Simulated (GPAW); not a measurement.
The system is TiPd.

```
CELL_PARAMETERS angstrom
2.81471 0.00000 0.00000
0.00000 2.81471 0.00000
0.00000 0.00000 3.86576
ATOMIC_POSITIONS crystal
Pd 0.50000 0.50000 0.50000
Ti 0.00000 0.00000 0.00000
```

The cell comes from a database or a generator and needn't be the stable form of this composition.

- Program: GPAW 26.7.0
- Task: relaxation of cell and atoms
- Functional: PBE
- Potentials or basis: GPAW PAW data sets (gpaw-data 1.2.1)
- Cutoff: 600 eV
- Basis: pw
- k mesh: 9 × 9 × 7
- Occupations: fermi-dirac, width 0.05 eV
- Spin: no spin polarisation

At the start: pressure 2.9 GPa; volume 15.31 Å³/atom.

**Question.** How do energy, volume and symmetry change on relaxing?

**Answer.** Over 6 steps the energy falls by 3.8 meV/atom and the volume is 15.61 Å³/atom (+1.9 %); space group P4/mmm (No. 123, to 0.05 Å).

Step by step:
| step | energy change (eV) | largest force (eV/Å) | pressure (GPa) | volume (Å³) |
| --- | --- | --- | --- | --- |
| 1 | 0.0000 | 0.0000 | 2.95 | 30.63 |
| 2 | -0.0035 | 0.0000 | 1.94 | 30.81 |
| 3 | -0.0071 | 0.0000 | -0.01 | 31.19 |
| 4 | -0.0072 | 0.0000 | -0.08 | 31.20 |
| 5 | -0.0077 | 0.0000 | -0.21 | 31.24 |
| 6 | -0.0077 | 0.0000 | -0.09 | 31.22 |

Final structure:
```
CELL_PARAMETERS angstrom
2.84215 0.00000 0.00000
0.00000 2.84215 0.00000
0.00000 0.00000 3.86492
ATOMIC_POSITIONS crystal
Pd 0.50000 0.50000 0.50000
Ti 0.00000 0.00000 0.00000
```

Caveat: the real-space grid changes only in steps as the cell moves.

Timing: the PBE cell relaxation behind this (2 atoms in its input) took 2.5 min of wall time on one thread of Arm Neoverse V2. The host was shared with other jobs.
